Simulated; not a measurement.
# 2 structures of Tc3Sn: ranking of polymorphs by energy, by script

Which structure of Tc3Sn is lowest? Wanted for 2 structures of Tc3Sn: a ranking of polymorphs by energy.

Program: an electronic-structure code, driven from Python. Level of theory: DFT PBEsol, plane waves, PAW. These are calculated values, not measurements.

### 1 Starting point

Tc3Sn P-6m2: It takes space group P-6m2 (No. 187, hexagonal). Conventional cell: a = 2.942 Å, b = 2.942 Å, c = 8.633 Å, α = 90.00°, β = 90.00°, γ = 120.00°. Around Tc (site symmetry -6m2) lie 12 Tc at 2.67 to 2.94 Å. Tc (site symmetry 3m) is surrounded by 9 Tc at 2.67 to 2.94 Å and 3 Sn at 2.83 Å. Sn (site symmetry -6m2) has 6 Tc at 2.83 Å and 6 Sn at 2.94 Å as nearest neighbours.

Tc3Sn Fm-3m: The structure is cubic, space group Fm-3m (No. 225). The conventional cell has a = 6.344 Å, b = 6.344 Å, c = 6.344 Å, α = 90.00°, β = 90.00°, γ = 90.00°. Tc (site symmetry -43m) is surrounded by 4 Tc at 2.75 Å and 4 Sn at 2.75 Å. Tc (site symmetry m-3m) has 8 Tc at 2.75 Å as nearest neighbours. Sn (site symmetry m-3m) is surrounded by 8 Tc at 2.75 Å.

tc3sn_p_6m2.xyz, read by the script:

```xyz
4
Lattice="2.94158657 0.0 0.0 -1.47079329 2.5474887 0.0 0.0 0.0 8.633447" Properties=species:S:1:pos:R:3 pbc="T T T"
Tc   -0.00000001    1.69832581    4.31672350
Tc    1.47079330    0.84916289    2.26008102
Tc    1.47079330    0.84916289    6.37336598
Sn   -0.00000001    1.69832581    0.00000000
```

Input file tc3sn_fm_3m.cif:

```cif
data_Tc3Sn
_cell_length_a 4.486160
_cell_length_b 4.486160
_cell_length_c 4.486160
_cell_angle_alpha 60.00000
_cell_angle_beta 60.00000
_cell_angle_gamma 60.00000
_symmetry_space_group_name_H-M 'P 1'
_symmetry_Int_Tables_number 1
loop_
_symmetry_equiv_pos_as_xyz
'x, y, z'
loop_
_atom_site_label
_atom_site_type_symbol
_atom_site_fract_x
_atom_site_fract_y
_atom_site_fract_z
Tc1 Tc    0.250000    0.250000    0.250000
Tc2 Tc    0.750000    0.750000    0.750000
Tc3 Tc    0.500000    0.500000    0.500000
Sn4 Sn    0.000000    0.000000    0.000000
```

### 2 The code

Input file tc3sn_polymorphs.py:

```python
"""Relative energies of Tc3Sn phases, after relaxing atoms and volume at fixed cell shape."""

import warnings

import dft as az
from ase.io import read
import numpy as np
from tabulate import tabulate

XC = "pbesol"
TOLERANCE = 1e-08
KSPACING = 0.3
SMEARING = "fermi_dirac"
SMEARING_WIDTH = 0.05


def run_phase(name, crystal):
    calc = (
        crystal.calculation()
        .functional(XC)
        .scf(tolerance=TOLERANCE)
        .basis(20 * az.Ha)
        .kpoints(spacing=KSPACING)
        .occupations(SMEARING, width=SMEARING_WIDTH)
        .stress()
        .band_table()
    )
    calc = calc.relax(force_tolerance=0.02, fix_cell=["shape"])
    return calc.run()


def pressure_gpa(outcome):
    return float(np.trace(outcome.report["stress_gpa"]) / 3)


def volume_per_atom(outcome):
    return abs(np.linalg.det(outcome.lattice.cell_ang)) / len(outcome.lattice.sites)


def main() -> None:
    warnings.simplefilter("ignore", az.DeckWarning)

    phases = {}
    p_6m2 = az.Crystal.from_extxyz("tc3sn_p_6m2.xyz")
    phases["P-6m2"] = p_6m2
    atoms = read("tc3sn_fm_3m.cif")
    fm_3m = az.Crystal.from_ase(atoms)
    phases["Fm-3m"] = fm_3m

    done = {}
    for name, crystal in phases.items():
        try:
            done[name] = run_phase(name, crystal)
        except az.NonConvergedError as error:
            print(name, "did not converge:", str(error)[:120])

    energy = {name: o.report["energy_sigma0_ev"] / len(o.lattice.sites) for name, o in done.items()}
    lowest = min(energy.values())
    rows = [(name, len(o.lattice.sites), 1000 * (energy[name] - lowest), pressure_gpa(o), volume_per_atom(o)) for name, o in done.items()]
    rows.sort(key=lambda row: row[2])
    print(tabulate(rows, headers=["phase", "atoms", "dE (meV/atom)", "P (GPa)", "V (A^3/atom)"], floatfmt=".4f", tablefmt="psql"))
    print("order:", " < ".join(row[0] for row in rows))


if __name__ == "__main__":
    main()
```

### 3 The input behind the calls

The package turns the script's settings into the engine's input (first run):

```yaml
crystal:
  lattice:
    - [2.94158657, 0.0, 0.0]
    - [-1.47079329, 2.5474887, 0.0]
    - [0.0, 0.0, 8.633447]
  atoms:
    - { symbol: Tc, position: [0.3333333330296999, 0.6666666705921012, 0.5] }
    - { symbol: Tc, position: [0.6666666703698261, 0.33333332940789884, 0.26178199970417376] }
    - { symbol: Tc, position: [0.6666666703698261, 0.33333332940789884, 0.7382180002958262] }
    - { symbol: Sn, position: [0.3333333330296999, 0.6666666705921012, 0.0] }
basis:
  ecutwfc: 544.22772491976
kpoints:
  mp_grid:
    kspacing: 0.3
hamiltonian:
  xc: pbesol
scf:
  convergence:
    dr2_threshold: 1.0e-08
  occupations:
    method: fermi_dirac
    width: 0.05
relax:
  f_tol: 0.02
  cell:
    fix: [shape]
output:
  stress: true
  eigenvalues: true
```

### 4 Launch

Started as:

```console
python tc3sn_polymorphs.py
```

The program printed:

```text
+---------+---------+-----------------+-----------+----------------+
| phase   |   atoms |   dE (meV/atom) |   P (GPa) |   V (A^3/atom) |
|---------+---------+-----------------+-----------+----------------|
| P-6m2   |       4 |          0.0000 |    0.0064 |        15.5118 |
| Fm-3m   |       4 |         37.1293 |   -0.0268 |        15.3258 |
+---------+---------+-----------------+-----------+----------------+
order: P-6m2 < Fm-3m
```

Wall time 70 s (1 thread of Arm Neoverse V1, shared host); peak memory 0.53 GiB.

### 5 What changed from run to run

The engine's inputs for the other runs:

Run 2, against run 1:

```diff
@@ -3,3 +3,3 @@
-    - [2.94158657, 0.0, 0.0]
-    - [-1.47079329, 2.5474887, 0.0]
-    - [0.0, 0.0, 8.633447]
+    - [4.48616, 0.0, 0.0]
+    - [2.2430800000000004, 3.885128525441597, 0.0]
+    - [2.2430800000000004, 1.295042841813866, 3.662934301494727]
@@ -7,4 +7,4 @@
-    - { symbol: Tc, position: [0.3333333330296999, 0.6666666705921012, 0.5] }
-    - { symbol: Tc, position: [0.6666666703698261, 0.33333332940789884, 0.26178199970417376] }
-    - { symbol: Tc, position: [0.6666666703698261, 0.33333332940789884, 0.7382180002958262] }
-    - { symbol: Sn, position: [0.3333333330296999, 0.6666666705921012, 0.0] }
+    - { symbol: Tc, position: [0.25000000000000017, 0.25, 0.24999999999999997] }
+    - { symbol: Tc, position: [0.7500000000000001, 0.7499999999999999, 0.7500000000000001] }
+    - { symbol: Tc, position: [0.5000000000000003, 0.5, 0.49999999999999994] }
+    - { symbol: Sn, position: [0.0, 0.0, 0.0] }
```

### 6 The runs side by side

The 2 runs, in the order started:

| run | space group at the end | energy from run 1 (meV/atom) | final volume (Å³/atom) | pressure (GPa) | SCF cycles in all | CPU time (s) |
| --- | --- | --- | --- | --- | --- | --- |
| 1 | P-6m2 | 0.00 | 15.51 | 0.01 | 42 | 49 |
| 2 | Fm-3m | 37.13 | 15.33 | -0.03 | 36 | 19 |

Energies are extrapolated to zero smearing width, as in the script. 

### 7 The relaxation of run 1, step by step

The steps of the relaxation:

| step | E - E(step 1) (eV/cell) | largest force component (eV/Å) | pressure (GPa) | volume (Å³) |
| --- | --- | --- | --- | --- |
| 1 | 0.0000 | 0.1552 | -9.34 | 64.70 |
| 2 | 0.3654 | 0.2025 | 27.92 | 56.51 |
| 3 | -0.0777 | 0.0402 | -1.69 | 62.48 |
| 4 | -0.0800 | 0.0058 | 0.13 | 62.01 |
| 5 | -0.0800 | 0.0028 | 0.00 | 62.05 |
| 6 | -0.0799 | 0.0028 | 0.01 | 62.05 |

Step 1 is the start. Step 2 was tried and not accepted.

|  | before | after | change |
| --- | --- | --- | --- |
| a (Å) | 2.942 | 2.901 | -1.4 % |
| b (Å) | 2.942 | 2.901 | -1.4 % |
| c (Å) | 8.633 | 8.514 | -1.4 % |
| volume (Å³/atom) | 16.17 | 15.51 | -4.1 % |
| shortest distance (Å) | 2.667 | 2.632 | -1.3 % |
| space group (0.01 Å) | P-6m2 | P-6m2 | same |

The run keeps the 12 symmetry operations of the start, so it could not have lowered the symmetry.

### 8 How the relaxation of run 2 went

The steps of the relaxation:

| step | energy from step 1 (eV/cell) | largest force component (eV/Å) | pressure (GPa) | volume (Å³) |
| --- | --- | --- | --- | --- |
| 1 | 0.0000 | 0.0000 | -9.45 | 63.84 |
| 2 | 0.3408 | 0.0000 | 27.99 | 56.08 |
| 3 | -0.0762 | 0.0000 | -1.60 | 61.69 |
| 4 | -0.0782 | 0.0000 | -0.03 | 61.30 |
| 5 | -0.0780 | 0.0000 | -0.03 | 61.30 |

Step 1 is the start. Step 2 was tried and not accepted.

Lengths and angles in the start's conventional setting:

|  | before | after | change |
| --- | --- | --- | --- |
| a (Å) | 6.344 | 6.259 | -1.3 % |
| b (Å) | 6.344 | 6.259 | -1.3 % |
| c (Å) | 6.344 | 6.259 | -1.3 % |
| volume (Å³/atom) | 15.96 | 15.33 | -4.0 % |
| shortest distance (Å) | 2.747 | 2.710 | -1.3 % |
| space group (0.01 Å) | Fm-3m | Fm-3m | same |

The run keeps the 48 symmetry operations of the start, so it could not have lowered the symmetry.

### 9 Results

| quantity | value |
| --- | --- |
| runs compared | 2 |
| lowest | run 1 (P-6m2) |
| next above it by | 37.1 meV/atom |
| moves of the relaxation of run 1 | 3 |
| energy gained in run 1 | 20.0 meV/atom |
| last largest force component of run 1 | 0.0028 eV/Å |
| relaxed conventional cell of run 1 | a = 2.901 Å, b = 2.901 Å, c = 8.514 Å, α = 90.00°, β = 90.00°, γ = 120.00° |
| space group at the end of run 1 | P-6m2 |
| moves of the relaxation of run 2 | 2 |
| energy gained in run 2 | 19.5 meV/atom |
| last largest force component of run 2 | 0.0000 eV/Å |
| relaxed conventional cell of run 2 | a = 6.259 Å, b = 6.259 Å, c = 6.259 Å, α = 90.00°, β = 90.00°, γ = 90.00° |
| space group at the end of run 2 | Fm-3m |

In words: By space group at the end of each run: P-6m2 (+0 meV an atom, 15.5 Å³) and Fm-3m (+37 meV an atom, 15.3 Å³). In run 1, the volume shrank by 4.1 % over 3 moves, and the space group stayed P-6m2. In run 2, the volume shrank by 4.0 % over 2 moves, and the space group stayed Fm-3m. Notes:
- For the metals among these phases the mesh is modest: their energies are good to some meV an atom at best.
- A Fermi-Dirac width this large means warm electrons, whose thermal share enters the free energy.
- The program warned that this SCF threshold is loose for forces or stresses.
- Only the volume is relaxed, with the cell's shape held, which can hide stresses and change volumes much.
- The cells come from databases of deposited and of computed structures, and not all need be stable phases.
- The ranking holds among these structures alone, at zero temperature; the ground state may be another structure. Differences under a few tens of meV an atom lie within the error of mesh and functional.
